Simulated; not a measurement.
# HgPd: one candidate structure, part 2 of 3

Aim: relax HgPd from this start, structure listed in a database for this formula (P2_13, No. 198), and see where it ends.

DFT PBE, scalar-relativistic, plane waves, PAW. The steps go on from the part before.

### Step 3. The relaxation

input.yaml reads:

```yaml
crystal:
  lattice:
    - [5.323322, 0.0, 0.0]
    - [0.0, 5.323322, 0.0]
    - [0.0, 0.0, 5.323322]
  atoms:
    - { symbol: Hg, position: [0.843565, 0.656435, 0.343565] }
    - { symbol: Hg, position: [0.656435, 0.343565, 0.843565] }
    - { symbol: Hg, position: [0.343565, 0.843565, 0.656435] }
    - { symbol: Hg, position: [0.156435, 0.156435, 0.156435] }
    - { symbol: Pd, position: [0.152547, 0.347453, 0.652547] }
    - { symbol: Pd, position: [0.347453, 0.652547, 0.152547] }
    - { symbol: Pd, position: [0.652547, 0.152547, 0.347453] }
    - { symbol: Pd, position: [0.847453, 0.847453, 0.847453] }
basis:
  ecutwfc: 420
kpoints:
  mp_grid: { grid: [8, 8, 8] }
hamiltonian:
  xc: pbe
scf:
  occupations: { method: gaussian, width: 0.1 }
output:
  forces: true
  stress: true
  eigenvalues: true
relax:
  adjacent_minimum: "off"
  f_tol: 0.01
  max_steps: 80
  cell: { stress_tol: 0.05 }
```

Run with:

```
dft run input.yaml --threads 1 --pin off --max-ram 2560MiB --backend cpu --events-out ev --progress --plain --runs-dir out
```

The program printed:

```text
Warning: RAYON_NUM_THREADS=1 ignored (pool sized by the plan → 1); use --threads N
Engine: dft, aarch64-unknown-linux-gnu
Pseudopotentials: kind: paw
Pseudopotential: Hg, paw, valence charge 20, recommended cutoff 420 eV (normal), Hg.paw
Pseudopotential: Pd, paw, valence charge 18, recommended cutoff 420 eV (normal), Pd.paw
Functional definition: PBE
  parameter kappa = 0.804
  parameter beta = 0.06672455060314922
  exchange = pbe_x(kappa = kappa, mu = beta*pi^2/3)
  correlation = pbe_c(beta = beta)
Crystal: 8 atoms, lattice volume = 150.851 Å³
Basis set: ecut = 420 eV, 2945 PW (Γ), exchange–correlation on 72×72×72 points (8 copies of the dense FFT grid, shifted against one another)
Bands: 92, of which v1, the nominal top of the filled ones, is band 76 counted from 1 (75 counted from 0)
Symmetry: 12 space group operations
Space group: P213 (ITA 198), of the structure as read, at distance tolerance 5.3e-5 Å
k-points: 45 of 512 (time reversal used)
Non-local potential: Hg, projectors of the file, l = 0: 3, l = 1: 2, l = 2: 2, l = 3: 1
Non-local potential: Pd, projectors of the file, l = 0: 2, l = 1: 2, l = 2: 2, l = 3: 1
PAW form: soft (Blöchl's): semilocal exchange-correlation on the pseudo side does not see the compensation charge
PAW one-centre angular grid: Hg, 590 points (default); XC on 64 Gauss nodes
PAW one-centre angular grid: Pd, 590 points (default); XC on 64 Gauss nodes
Initial density: superposition of atomic densities (neutral atoms: chi_scale 0, normalization atom), corrected by the library's trained network
Initial wavefunctions: pseudopotential atomic-orbital guess
Functional: x = pbe(κ = 0.804, μ = 0.2195149727645171), c = pbe(β = 0.06672455060314922)
SCF iter   1: F=—  HF=-83146.056415 eV  |F-HF|=—  |Δ(HF+E_count)|=         —  Δρ=3.30e-3  dr2=1.44e-2  ethr=1.77e-3  ⟨swp⟩=5.2  Hψ=14355  notcnv=0  defer=166
preconditioner: auto → Kerker (q_TF=auto, 2.732 Å⁻¹)  [metal: Δε(μ)=0.024 eV  Ē_g=10.359 eV  σ=0.100 eV  W_gap=0.13  n_scr=56 (ndim 8)  ℏωp=28.4 eV  f_vac=0.000  D(μ)=2.94/eV (n_scr^D=18)]
SCF iter   2: F=—  HF=-83146.057926 eV  |F-HF|=—  |Δ(HF+E_count)|=   1.51e-3  Δρ=1.65e-3  dr2=3.13e-3  ethr=9.45e-6  ⟨swp⟩=1.6  Hψ=5354  notcnv=0  defer=193
SCF iter   3: F=—  HF=-83146.058318 eV  |F-HF|=—  |Δ(HF+E_count)|=   3.92e-4  Δρ=3.94e-4  dr2=2.27e-4  ethr=2.06e-6  ⟨swp⟩=2.2  Hψ=4992  notcnv=0  defer=193
SCF iter   4: F=—  HF=-83146.058350 eV  |F-HF|=—  |Δ(HF+E_count)|=   3.16e-5  Δρ=7.47e-5  dr2=5.59e-6  ethr=1.49e-7  ⟨swp⟩=2.0  Hψ=5403  notcnv=0  defer=193
SCF iter   5: F=—  HF=-83146.058517 eV  |F-HF|=—  |Δ(HF+E_count)|=   1.67e-4  Δρ=1.87e-5  dr2=5.72e-7  ethr=3.68e-9  ⟨swp⟩=2.0  Hψ=5304  notcnv=0  defer=193
SCF iter   6: F=-83146.058517 eV  HF=-83146.058517 eV  |F-HF|=1.01e-8  |Δ(HF+E_count)|=   1.38e-7  Δρ=6.40e-6  dr2=7.32e-8  ethr=6.58e-11  ⟨swp⟩=9.7  Hψ=18333  notcnv=0
SCF 1 converged in 6 iterations: F = -83146.058517 eV  dr2 = 7.32e-8
relax step   1: F+E_penalty+E_count = -83146.05851717 eV  Δ(F+E_penalty+E_count) = +0.000e0 eV  max|allowed force component| = 6.518e-3 eV/Å  Δτ_max = 0.0000 Å  P = -1.104 GPa  Ω = 150.851 Å³  (6 SCF iters, dr2 threshold 1.00e-7 eV, accepted)
Crystal: 8 atoms, lattice volume = 146.607 Å³
Basis set: ecut = 420 eV, 2897 PW (Γ), exchange–correlation on 72×72×72 points (8 copies of the dense FFT grid, shifted against one another)
Initial density: handed on by an earlier stage of this run
Initial wavefunctions: those handed on with the density
iter 1 solved again at ethr=1.51e-5 eV; its pass at ethr=3.10e-3 eV (dr2=2.30e-2 eV) is discarded
SCF iter   1: F=—  HF=-83146.053772 eV  |F-HF|=—  |Δ(HF+E_count)|=         —  Δρ=2.98e-3  dr2=1.94e-2  ethr=1.51e-5  ⟨swp⟩=2.0  Hψ=16489  notcnv=0
preconditioner: auto → Kerker (q_TF=auto, 2.745 Å⁻¹)  [metal: Δε(μ)=0.022 eV  Ē_g=10.555 eV  σ=0.100 eV  W_gap=0.12  n_scr=56 (ndim 8)  ℏωp=28.8 eV  f_vac=0.000  D(μ)=3.08/eV (n_scr^D=18)]
SCF iter   2: F=—  HF=-83146.051005 eV  |F-HF|=—  |Δ(HF+E_count)|=   2.77e-3  Δρ=1.51e-3  dr2=5.07e-3  ethr=1.28e-5  ⟨swp⟩=1.0  Hψ=4140  notcnv=0
SCF iter   3: F=—  HF=-83146.050088 eV  |F-HF|=—  |Δ(HF+E_count)|=   9.17e-4  Δρ=3.27e-4  dr2=2.36e-4  ethr=3.34e-6  ⟨swp⟩=1.5  Hψ=4195  notcnv=0
SCF iter   4: F=—  HF=-83146.050129 eV  |F-HF|=—  |Δ(HF+E_count)|=   4.03e-5  Δρ=7.46e-5  dr2=6.56e-6  ethr=1.56e-7  ⟨swp⟩=2.0  Hψ=4955  notcnv=0
iter 5 did not close the SCF: its close was put off for the readings that it lacked (scf_convergence_deferred on its scf_iter line)
SCF iter   5: F=-83146.050130 eV  HF=-83146.050130 eV  |F-HF|=1.56e-7  |Δ(HF+E_count)|=   1.67e-6  Δρ=1.82e-5  dr2=6.14e-7  ethr=4.32e-9  ⟨swp⟩=2.2  Hψ=6121  notcnv=0
SCF iter   6: F=-83146.050130 eV  HF=-83146.050130 eV  |F-HF|=8.47e-9  |Δ(HF+E_count)|=   3.13e-8  Δρ=5.57e-6  dr2=5.56e-8  ethr=4.04e-10  ⟨swp⟩=2.0  Hψ=13232  notcnv=0
SCF 2 converged in 6 iterations: F = -83146.050130 eV  dr2 = 5.56e-8
relax step   2: F+E_penalty+E_count = -83146.05013024 eV  Δ(F+E_penalty+E_count) = +8.387e-3 eV  max|allowed force component| = 1.209e-2 eV/Å  Δτ_max = 0.0024 Å  P = +1.949 GPa  Ω = 146.607 Å³  energy of the carried Pulay correction = +1.544e-3 eV  (6 SCF iters, dr2 threshold 8.00e-7 eV, rejected (line search))
Crystal: 8 atoms, lattice volume = 149.290 Å³
iter 1 solved again at ethr=4.73e-6 eV; its pass at ethr=3.10e-3 eV (dr2=7.18e-3 eV) is discarded
SCF iter   1: F=—  HF=-83146.066162 eV  |F-HF|=—  |Δ(HF+E_count)|=         —  Δρ=1.90e-3  dr2=8.07e-3  ethr=4.73e-6  ⟨swp⟩=2.0  Hψ=17679  notcnv=0
preconditioner: auto → Kerker (q_TF=auto, 2.736 Å⁻¹)  [metal: Δε(μ)=0.004 eV  Ē_g=10.440 eV  σ=0.100 eV  W_gap=0.02  n_scr=56 (ndim 8)  ℏωp=28.5 eV  f_vac=0.000  D(μ)=2.95/eV (n_scr^D=18)]
SCF iter   2: F=—  HF=-83146.065027 eV  |F-HF|=—  |Δ(HF+E_count)|=   1.14e-3  Δρ=9.62e-4  dr2=2.11e-3  ethr=4.73e-6  ⟨swp⟩=1.0  Hψ=4140  notcnv=0
SCF iter   3: F=—  HF=-83146.064656 eV  |F-HF|=—  |Δ(HF+E_count)|=   3.71e-4  Δρ=2.10e-4  dr2=1.01e-4  ethr=1.39e-6  ⟨swp⟩=1.4  Hψ=4188  notcnv=0
SCF iter   4: F=—  HF=-83146.064638 eV  |F-HF|=—  |Δ(HF+E_count)|=   1.82e-5  Δρ=4.80e-5  dr2=2.74e-6  ethr=6.62e-8  ⟨swp⟩=2.0  Hψ=4964  notcnv=0
SCF iter   5: F=—  HF=-83146.064777 eV  |F-HF|=—  |Δ(HF+E_count)|=   1.39e-4  Δρ=1.18e-5  dr2=2.61e-7  ethr=1.80e-9  ⟨swp⟩=2.0  Hψ=6072  notcnv=0
SCF iter   6: F=—  HF=-83146.064777 eV  |F-HF|=—  |Δ(HF+E_count)|=   1.81e-8  Δρ=3.65e-6  dr2=2.50e-8  ethr=1.72e-10  ⟨swp⟩=2.6  Hψ=5835  notcnv=0
SCF iter   7: F=—  HF=-83146.064777 eV  |F-HF|=—  |Δ(HF+E_count)|=   1.11e-9  Δρ=1.17e-6  dr2=1.92e-9  ethr=1.65e-11  ⟨swp⟩=2.2  Hψ=6016  notcnv=0
SCF iter   8: F=—  HF=-83146.064777 eV  |F-HF|=—  |Δ(HF+E_count)|=  1.46e-10  Δρ=3.82e-7  dr2=1.65e-10  ethr=1.26e-12  ⟨swp⟩=2.0  Hψ=6096  notcnv=0
SCF iter   9: F=-83146.064777 eV  HF=-83146.064777 eV  |F-HF|=1.46e-11  |Δ(HF+E_count)|=  1.46e-11  Δρ=8.69e-8  dr2=8.84e-12  ethr=1.00e-12  ⟨swp⟩=4.0  Hψ=11230  notcnv=0
SCF 3 converged in 9 iterations: F = -83146.064777 eV  dr2 = 8.84e-12
relax step   3: F+E_penalty+E_count = -83146.06477675 eV  Δ(F+E_penalty+E_count) = -6.260e-3 eV  max|allowed force component| = 1.492e-3 eV/Å  Δτ_max = 0.0007 Å  P = -0.049 GPa  Ω = 149.290 Å³  energy of the carried Pulay correction = +5.626e-4 eV  (9 SCF iters, accepted)
Initial wavefunctions: pseudopotential atomic-orbital guess (no wavefunctions were taken with the density)
iter 1 solved again at ethr=1.46e-8 eV; its pass at ethr=3.10e-3 eV (dr2=2.22e-5 eV) is discarded
SCF iter   1: F=—  HF=-83146.064088 eV  |F-HF|=—  |Δ(HF+E_count)|=         —  Δρ=2.68e-5  dr2=1.95e-7  ethr=1.46e-8  ⟨swp⟩=3.6  Hψ=24945  notcnv=0
preconditioner: auto → Kerker (q_TF=auto, 2.736 Å⁻¹)  [metal: Δε(μ)=0.003 eV  Ē_g=10.435 eV  σ=0.100 eV  W_gap=0.01  n_scr=56 (ndim 8)  ℏωp=28.5 eV  f_vac=0.000  D(μ)=3.00/eV (n_scr^D=18)]
SCF iter   2: F=—  HF=-83146.064219 eV  |F-HF|=—  |Δ(HF+E_count)|=   1.30e-4  Δρ=1.38e-5  dr2=4.82e-8  ethr=1.29e-10  ⟨swp⟩=2.3  Hψ=7173  notcnv=0
SCF iter   3: F=—  HF=-83146.064219 eV  |F-HF|=—  |Δ(HF+E_count)|=   3.06e-8  Δρ=2.10e-6  dr2=1.55e-9  ethr=3.17e-11  ⟨swp⟩=2.7  Hψ=7722  notcnv=0
iter 4 did not close the SCF: its close was put off for the readings that it lacked (scf_convergence_deferred on its scf_iter line)
SCF iter   4: F=-83146.064219 eV  HF=-83146.064219 eV  |F-HF|=2.91e-11  |Δ(HF+E_count)|=  9.31e-10  Δρ=2.10e-7  dr2=2.95e-11  ethr=1.02e-12  ⟨swp⟩=2.1  Hψ=5859  notcnv=0
iter 5 did not close the SCF: its close was put off for the readings that it lacked (scf_convergence_deferred on its scf_iter line)
SCF iter   5: F=-83146.064219 eV  HF=-83146.064219 eV  |F-HF|=4.37e-11  |Δ(HF+E_count)|=    0.00e0  Δρ=5.10e-8  dr2=5.11e-12  ethr=1.00e-12  ⟨swp⟩=1.0  Hψ=4140  notcnv=0
iter 6 did not close the SCF: its close was put off for the readings that it lacked (scf_convergence_deferred on its scf_iter line)
SCF iter   6: F=-83146.064219 eV  HF=-83146.064219 eV  |F-HF|=1.46e-11  |Δ(HF+E_count)|=  1.46e-11  Δρ=1.42e-8  dr2=4.22e-13  ethr=1.00e-12  ⟨swp⟩=1.0  Hψ=4140  notcnv=0
iter 7 did not close the SCF: its close was put off for the readings that it lacked (scf_convergence_deferred on its scf_iter line)
SCF iter   7: F=-83146.064219 eV  HF=-83146.064219 eV  |F-HF|=2.91e-11  |Δ(HF+E_count)|=  1.46e-11  Δρ=4.58e-9  dr2=3.56e-14  ethr=1.00e-12  ⟨swp⟩=1.0  Hψ=4140  notcnv=0
SCF iter   8: F=-83146.064219 eV  HF=-83146.064219 eV  |F-HF|=0.00e0  |Δ(HF+E_count)|=  1.46e-11  Δρ=1.23e-9  dr2=3.48e-15  ethr=1.00e-12  ⟨swp⟩=1.0  Hψ=8460  notcnv=0
SCF 4 converged in 8 iterations: F = -83146.064219 eV  dr2 = 3.48e-15
relax step   4: F+E_penalty+E_count = -83146.06421877 eV  Δ(F+E_penalty+E_count) = +5.580e-4 eV  max|allowed force component| = 1.490e-3 eV/Å  Δτ_max = 0.0000 Å  P = -0.045 GPa  Ω = 149.290 Å³  stress off target by 4.51e-2 GPa  SCF on the basis re-selected at this cell (its energy is not comparable with the rows above)  (8 SCF iters)
basis re-selected at this cell: Δ(F+E_penalty+E_count) = +5.580e-4 eV, ΔP = +0.004 GPa vs the last step (what re-selecting the basis moved, of the pressure what is left beyond the Pulay correction that the steps carried, after the strain that the cell walked since its last selection, with what the two solves' SCF thresholds leave and, on support functions, any second-order correction that the steps lacked; it is no measure of the basis error at this ecutwfc). This SCF's stress stands 4.51e-2 GPa from its target on what of the cell is left free (relax.cell.stress_tol is 5.00e-2 GPa) and its largest allowed force component is 1.49e-3 eV/Å (relax.f_tol is 1.00e-2 eV/Å): within both
SCF converged after 8 iterations
Free energy (F): -83146.064219 eV
Harris-Foulkes:  -83146.064219 eV  (|F-HF|=0.00e0)
Internal energy: -83146.049238 eV  (E = F + TS)
E sigma→0 (E₀):  -83146.056728 eV
Entropy (-TS):   -0.014981 eV (-1.873 meV/atom)
Fermi energy:    17.286408 eV
--- Per-component energies (eV) ---
  E_band       = -2070.615428
  E_kinetic    = 4473.089285
  E_local      = -16990.241628  (includes V_loc(G=0)·N_el)
  E_nonlocal   = 1162.049559
  E_hartree    = 7132.505766
  E_xc         = -1556.372123
  E_vxc        = -1895.817074  (∫ρ·V_xc dr)
  E_paw        = -54780.615866  (= ΣΔE_a)
  E_vpaw       = -3084.711712  (= ΣTr[D̂ρ^β])
  E_aug_tail   = 0.004609  (compensation charges beyond the density's cutoff)
  E_ewald      = -22586.468839
  E_smearing   = -0.014981  (= −TS)
  E_closure    = -0.000000  (closes the sum)
  Σ components = -83146.064219   (vs F -83146.064219, Δ=0.00e0)
--- Forces (eV/Å), atoms counted from 1 ---
  atom   1  Hg    -0.00149024     0.00149024    -0.00149024
  atom   2  Hg     0.00149024    -0.00149024    -0.00149024
  atom   3  Hg    -0.00149024    -0.00149024     0.00149024
  atom   4  Hg     0.00149024     0.00149024     0.00149024
  atom   5  Pd     0.00000646    -0.00000646     0.00000646
  atom   6  Pd    -0.00000646     0.00000646     0.00000646
  atom   7  Pd     0.00000646     0.00000646    -0.00000646
  atom   8  Pd    -0.00000646    -0.00000646    -0.00000646
  max |Σ_I F_I| component: 6.08e-17 eV/Å
--- Stress (GPa, compression-positive) ---
       -0.045124      -0.000000       0.000000
       -0.000000      -0.045124       0.000000
        0.000000       0.000000      -0.045124
  P = ⅓ Tr σ = -0.0451 GPa (-0.451 kbar)
--- Band table (eV; the first three rows and the last of 45) ---
  k-point 0: bands = ["-97.5418", "-97.5412", "-97.5412", "-97.5412", "-66.5156", "-66.5127", "-66.5127", "-66.5127", "-45.9952", "-45.9952", "-45.9952", "-45.9897", "-45.9897", "-45.9897", "-45.9876", "-45.9876", "-45.9819", "-45.9819", "-45.9819", "-45.9800", "-32.3300", "-32.3300", "-32.3300", "-32.3145", "-32.2610", "-32.2610", "-32.2610", "-32.2458", "-32.2458", "-32.2393", "-32.2393", "-32.2393", "8.5799", "9.7577", "9.7577", "9.7577", "9.9065", "9.9065", "9.9065", "10.1764", "10.1764", "10.1764", "10.2760", "10.3986", "10.3986", "10.5318", "10.5318", "10.5318", "10.8206", "10.8206", "10.8206", "10.9516", "10.9516", "12.6498", "12.6498", "12.6498", "14.4871", "14.4871", "14.4871", "14.5392", "14.7906", "14.7906", "14.7906", "15.0676", "15.0676", "15.0690", "15.0690", "15.0690", "15.7110", "15.7110", "15.7110", "16.0271", "16.0271", "17.3155", "17.3155", "17.3155", "18.1167", "18.1167", "18.1167", "21.8464", "21.8464", "21.8464", "23.0807", "23.0807", "23.4925", "23.6846", "23.6846", "23.6846", "24.6929", "24.6929", "24.6929", "28.4586"]
  k-point 1: bands = ["-97.5417", "-97.5413", "-97.5412", "-97.5412", "-66.5155", "-66.5130", "-66.5127", "-66.5125", "-45.9963", "-45.9955", "-45.9939", "-45.9907", "-45.9902", "-45.9884", "-45.9873", "-45.9872", "-45.9821", "-45.9820", "-45.9819", "-45.9801", "-32.3314", "-32.3302", "-32.3281", "-32.3149", "-32.2635", "-32.2616", "-32.2578", "-32.2456", "-32.2452", "-32.2400", "-32.2398", "-32.2388", "8.6757", "9.7188", "9.7549", "9.7879", "9.8586", "9.9031", "9.9515", "10.1104", "10.1908", "10.2436", "10.3249", "10.3455", "10.3518", "10.4719", "10.5420", "10.5548", "10.7329", "10.8301", "10.9186", "10.9221", "10.9578", "12.3331", "12.6884", "12.9593", "14.3753", "14.4741", "14.5702", "14.5858", "14.6289", "14.8637", "14.9295", "14.9507", "14.9528", "15.0534", "15.1500", "15.2052", "15.6713", "15.7063", "15.7890", "16.0029", "16.0501", "16.6440", "17.2888", "17.4020", "18.0256", "18.1374", "19.2240", "20.9384", "21.4015", "22.0449", "22.1593", "23.0186", "23.3951", "23.5642", "24.0755", "24.4703", "24.8950", "25.4155", "25.6641", "27.5979"]
  k-point 2: bands = ["-97.5417", "-97.5414", "-97.5412", "-97.5412", "-66.5152", "-66.5135", "-66.5126", "-66.5123", "-45.9970", "-45.9961", "-45.9928", "-45.9909", "-45.9908", "-45.9870", "-45.9870", "-45.9865", "-45.9826", "-45.9822", "-45.9821", "-45.9805", "-32.3322", "-32.3307", "-32.3257", "-32.3162", "-32.2653", "-32.2630", "-32.2543", "-32.2451", "-32.2437", "-32.2414", "-32.2409", "-32.2388", "8.9506", "9.6580", "9.7510", "9.8191", "9.8485", "9.8740", "10.0173", "10.0615", "10.1891", "10.2222", "10.2449", "10.3447", "10.4192", "10.4249", "10.5169", "10.5304", "10.6869", "10.8324", "10.8577", "10.9794", "10.9907", "11.9253", "12.7938", "13.2628", "14.1267", "14.5240", "14.5640", "14.6517", "14.7196", "14.7588", "14.8116", "14.9491", "14.9934", "15.1317", "15.3229", "15.3543", "15.5715", "15.7416", "15.9014", "15.9361", "16.0630", "16.1615", "17.2202", "17.5383", "18.0009", "18.1828", "20.0852", "20.6549", "20.7192", "21.0513", "21.5114", "23.1318", "23.6193", "23.7086", "24.2364", "25.0812", "25.9110", "26.4102", "26.7091", "27.3893"]
  k-point 44: bands = ["-97.5414", "-97.5414", "-97.5414", "-97.5414", "-66.5134", "-66.5134", "-66.5134", "-66.5134", "-45.9956", "-45.9956", "-45.9956", "-45.9956", "-45.9842", "-45.9842", "-45.9842", "-45.9842", "-45.9838", "-45.9838", "-45.9838", "-45.9838", "-32.3268", "-32.3268", "-32.3268", "-32.3268", "-32.2591", "-32.2591", "-32.2591", "-32.2591", "-32.2391", "-32.2391", "-32.2391", "-32.2391", "9.8382", "9.8382", "9.8382", "9.8382", "9.8623", "9.8623", "9.8623", "9.8623", "10.1291", "10.1291", "10.1291", "10.1291", "10.6273", "10.6273", "10.6273", "10.6273", "10.7048", "10.7048", "10.7048", "10.7048", "12.5070", "12.5070", "12.5070", "12.5070", "14.2070", "14.2070", "14.2070", "14.2070", "15.0303", "15.0303", "15.0303", "15.0303", "15.1702", "15.1702", "15.1702", "15.1702", "15.8689", "15.8689", "15.8689", "15.8689", "16.1492", "16.1492", "16.1492", "16.1492", "16.9766", "16.9766", "16.9766", "16.9766", "25.2657", "25.2657", "25.2657", "25.2657", "26.3746", "26.3746", "26.3746", "26.3746", "27.5404", "27.5404", "27.5404", "27.5404"]
--- Relaxed structure (3 steps of the walk, 2 accepted, 1 SCFs on fresh bases) ---
  F+E_penalty+E_count = -83146.06421877 eV   max|allowed force component| = 1.490e-3 eV/Å   (the final SCF, on the basis selected at the relaxed cell)
  cell:  # Å, volume = 149.2904 Å³
    - [5.304901117680021, 1.0271626370065257e-33, -2.0543252740130515e-33]
    - [1.0271626370065257e-33, 5.304901117680021, 2.246918268451775e-34]
    - [-2.5679065925163146e-33, 2.246918268451775e-34, 5.304901117680021]
  atoms:
    - { symbol: Hg, position: [0.8435489258833238, 0.6564510741166761, 0.3435489258833238] }
    - { symbol: Hg, position: [0.6564510741166761, 0.3435489258833238, 0.8435489258833238] }
    - { symbol: Hg, position: [0.3435489258833238, 0.8435489258833238, 0.6564510741166761] }
    - { symbol: Hg, position: [0.15645107411667614, 0.15645107411667614, 0.15645107411667614] }
    - { symbol: Pd, position: [0.15246656114970664, 0.34753343885029336, 0.6524665611497066] }
    - { symbol: Pd, position: [0.34753343885029336, 0.6524665611497066, 0.15246656114970664] }
    - { symbol: Pd, position: [0.6524665611497066, 0.15246656114970664, 0.34753343885029336] }
    - { symbol: Pd, position: [0.8475334388502932, 0.8475334388502932, 0.8475334388502932] }
```

It took 4.5 min on 1 thread of Arm Neoverse V2, shared host; peak memory 0.66 GiB.

The steps of the relaxation:

| step | E - E(step 1) (eV/cell) | largest force component (eV/Å) | pressure (GPa) | volume (Å³) |
| --- | --- | --- | --- | --- |
| 1 | 0.0000 | 0.0065 | -1.10 | 150.85 |
| 2 | 0.0084 | 0.0121 | 1.95 | 146.61 |
| 3 | -0.0063 | 0.0015 | -0.05 | 149.29 |
| 4 | -0.0057 | 0.0015 | -0.05 | 149.29 |

Step 1 is the start. Step 4 repeats the geometry before it on a plane-wave basis chosen anew for that cell, so its energy need not be comparable with the rows above. Step 2 was tried and not accepted.

|  | before | after | change |
| --- | --- | --- | --- |
| a (Å) | 5.323 | 5.305 | -0.3 % |
| b (Å) | 5.323 | 5.305 | -0.3 % |
| c (Å) | 5.323 | 5.305 | -0.3 % |
| volume (Å³/atom) | 18.86 | 18.66 | -1.0 % |
| shortest distance (Å) | 2.830 | 2.820 | -0.4 % |
| space group (0.01 Å) | P2_13 | P2_13 | same |

The run keeps the 12 symmetry operations of the start, so it could not have lowered the symmetry.

(Part 2 of 3 ends here.)
